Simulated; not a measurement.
# CH3ClF2SSi: Born-Oppenheimer dynamics

Aim: follow CH3ClF2SSi for 20 steps with a Langevin thermostat (700 K) and see how far bonds stretch and how energy moves between motion and potential.

Computed with an electronic-structure code, Gaussian basis. Level: BLYP/6-31G*.

### Step 1. Structure used throughout

An earlier PBE0-D4 in a triple-zeta def2 set relaxation fixed the geometry.

SMILES `CS[Si](F)(F)Cl`, 9 atoms, charge 0, spin multiplicity 1.

Atoms are counted from 1 here; the program's logs count them from 0.

Bond lengths: C1–S2 1.823 Å, C1–H7 1.089 Å, C1–H8 1.089 Å, C1–H9 1.089 Å, S2–Si3 2.084 Å, Si3–F4 1.582 Å, Si3–F5 1.582 Å, Si3–Cl6 2.017 Å. Angles: S2–C1–H7 111.0°, S2–C1–H8 105.9°, S2–C1–H9 111.0°, H7–C1–H8 109.2°, H7–C1–H9 110.6°, H8–C1–H9 109.2°, C1–S2–Si3 98.5°, S2–Si3–F4 112.0°, S2–Si3–F5 112.0°, S2–Si3–Cl6 109.5°, F4–Si3–F5 104.5°, F4–Si3–Cl6 109.3°, F5–Si3–Cl6 109.3°.

### Step 2. The run

The input, in.yaml:

```yaml
crystal:
  periodic: [false, false, false]
  atoms:
    - {symbol: C, position_ang: [-0.041459, -1.563913, 0.047970]}
    - {symbol: S, position_ang: [-0.561642, -0.296074, -1.154864]}
    - {symbol: Si, position_ang: [0.032225, 1.396895, -0.095244]}
    - {symbol: F, position_ang: [-0.672659, 1.490659, 1.317462]}
    - {symbol: F, position_ang: [1.579138, 1.378299, 0.233627]}
    - {symbol: Cl, position_ang: [-0.402220, 3.048043, -1.168366]}
    - {symbol: H, position_ang: [-0.577556, -1.451502, 0.988654]}
    - {symbol: H, position_ang: [-0.301104, -2.522390, -0.399023]}
    - {symbol: H, position_ang: [1.033877, -1.526316, 0.212783]}
basis:
  gaussian: {orbitals: "6-31G*"}
hamiltonian: {xc: {name: BLYP}}
md: {timestep: 2 fs, n_steps: 20, ensemble: nvt_langevin, temperature: 700, initial_velocities: maxwell_boltzmann, friction: 0.01, seed: 980}
```

Launch:

```console
> dft run in.yaml --threads 4 --pin off --events-out ev --progress --plain --max-ram 10444MiB
```

What it wrote (excerpt; [...] marks lines left out):

```text
Functional definition: BLYP
  name "BLYP"
  cite "Becke, Phys. Rev. A 38, 3098 (1988) doi:10.1103/PhysRevA.38.3098"
  cite "Lee, Yang & Parr, Phys. Rev. B 37, 785 (1988) doi:10.1103/PhysRevB.37.785"
[...]
1194 factors; their error is unknown
[...]
mean field -37757.77805021 eV, -1387.5727502041 hartree, gradient 7.1e-5 eV, S^2 0.000000; 0 other end points of the search recorded, 0 dependent functions left out
[...]
reference -37757.77837826 eV, -1387.5727622597 hartree; 37, 37 occupied and 71, 71 virtual orbitals, 1194 factors
md step     0: t =     0.00 fs  T =   622.2 K  F+E_penalty+E_count = -37757.77805021 eV  E_kin = 0.723856 eV  (28 SCF iters)
[...]
md step     5: t =    10.00 fs  T =   282.5 K  F+E_penalty+E_count = -37757.41850696 eV  E_kin = 0.328701 eV  (30 SCF iters)
[...]
md step    10: t =    20.00 fs  T =   434.0 K  F+E_penalty+E_count = -37757.68444496 eV  E_kin = 0.504919 eV  (31 SCF iters)
[...]
md step    15: t =    30.00 fs  T =   342.6 K  F+E_penalty+E_count = -37757.51625744 eV  E_kin = 0.398612 eV  (31 SCF iters)
[...]
md step    19: t =    38.00 fs  T =   312.2 K  F+E_penalty+E_count = -37757.51300792 eV  E_kin = 0.363172 eV  (31 SCF iters)
[...]
md step    20: t =    40.00 fs  T =   341.4 K  F+E_penalty+E_count = -37757.54946761 eV  E_kin = 0.397167 eV  (30 SCF iters)
Total energy: -37757.54980006 eV, -1387.5643621656 hartree
Atom 0 at    -0.104424    -1.678386    -0.038905 Å, force     1.920327     1.453292    -0.484448 eV/Å
Atom 1 at    -0.479320    -0.285442    -1.299088 Å, force    -0.417681     0.402396     1.041066 eV/Å
Atom 2 at    -0.019202     1.459817    -0.013480 Å, force     0.813930    -1.126415    -2.025517 eV/Å
Atom 3 at    -0.782932     1.626837     1.375652 Å, force    -0.107699    -0.103751     0.570602 eV/Å
Atom 4 at     1.599650     1.420956     0.240639 Å, force    -0.836686     0.250413     0.310324 eV/Å
Atom 5 at    -0.543986     3.008363    -1.264872 Å, force     0.078894     0.374135     0.125694 eV/Å
Atom 6 at    -0.679593    -1.522141     0.873075 Å, force    -0.282327    -0.313822     0.109610 eV/Å
Atom 7 at    -0.245068    -2.642243    -0.543309 Å, force    -0.086220     0.045320     0.160487 eV/Å
Atom 8 at     0.996303    -1.445069     0.146477 Å, force    -1.082537    -0.981568     0.192182 eV/Å
Dipole moment:     0.018890    -0.404370     0.244485 e Å
```

Wall time 26 s (4 threads of Arm Neoverse V1, shared host).

### Step 3. The trajectory

Step by step, with energies from the first frame:

| time (fs) | T (K) | potential (meV) | S2–Si3 (Å) |
| --- | --- | --- | --- |
| 0.0 | 622 | 0.0 | 2.084 |
| 2.0 | 488 | 132.8 | 2.072 |
| 4.0 | 472 | 161.8 | 2.057 |
| 6.0 | 448 | 259.7 | 2.040 |
| 8.0 | 281 | 457.3 | 2.027 |
| 10.0 | 283 | 359.5 | 2.020 |
| 12.0 | 292 | 390.0 | 2.018 |
| 14.0 | 354 | 293.1 | 2.023 |
| 16.0 | 466 | 164.0 | 2.036 |
| 18.0 | 472 | 157.7 | 2.057 |
| 20.0 | 434 | 93.6 | 2.085 |
| 22.0 | 406 | 144.5 | 2.113 |
| 24.0 | 323 | 233.0 | 2.140 |
| 26.0 | 289 | 274.5 | 2.164 |
| 28.0 | 197 | 356.7 | 2.183 |
| 30.0 | 343 | 261.8 | 2.200 |
| 32.0 | 288 | 285.0 | 2.212 |
| 34.0 | 348 | 248.1 | 2.218 |
| 36.0 | 334 | 205.6 | 2.221 |
| 38.0 | 312 | 265.0 | 2.219 |
| 40.0 | 341 | 228.6 | 2.216 |

Positions (Å) and forces (eV/Å) at 40.0 fs:

```xyz
9

C    -0.104   -1.678   -0.039    1.920    1.453   -0.484
S    -0.479   -0.285   -1.299   -0.418    0.402    1.041
Si   -0.019    1.460   -0.013    0.814   -1.126   -2.026
F    -0.783    1.627    1.376   -0.108   -0.104    0.571
F     1.600    1.421    0.241   -0.837    0.250    0.310
Cl   -0.544    3.008   -1.265    0.079    0.374    0.126
H    -0.680   -1.522    0.873   -0.282   -0.314    0.110
H    -0.245   -2.642   -0.543   -0.086    0.045    0.160
H     0.996   -1.445    0.146   -1.083   -0.982    0.192
```

### Step 4. Summary of results

| quantity | value |
| --- | --- |
| length | 20 steps of 2.0 fs |
| temperature, first and last frame | 622, 341 K |
| temperature, second half | mean 328 K, from 197 to 434 K |
| swing of the potential | 457 meV |
| range of S2–Si3 | 2.018 to 2.221 Å |

What this shows: The temperature starts at 622 K and ranges from 197 to 622 K; in so small a system it swings widely. The first value differs from the one set because the log counts other degrees of freedom than the draw of velocities did. S2–Si3 swings most, by 0.20 Å; no bond breaks. A run of 40 fs gives no averages.
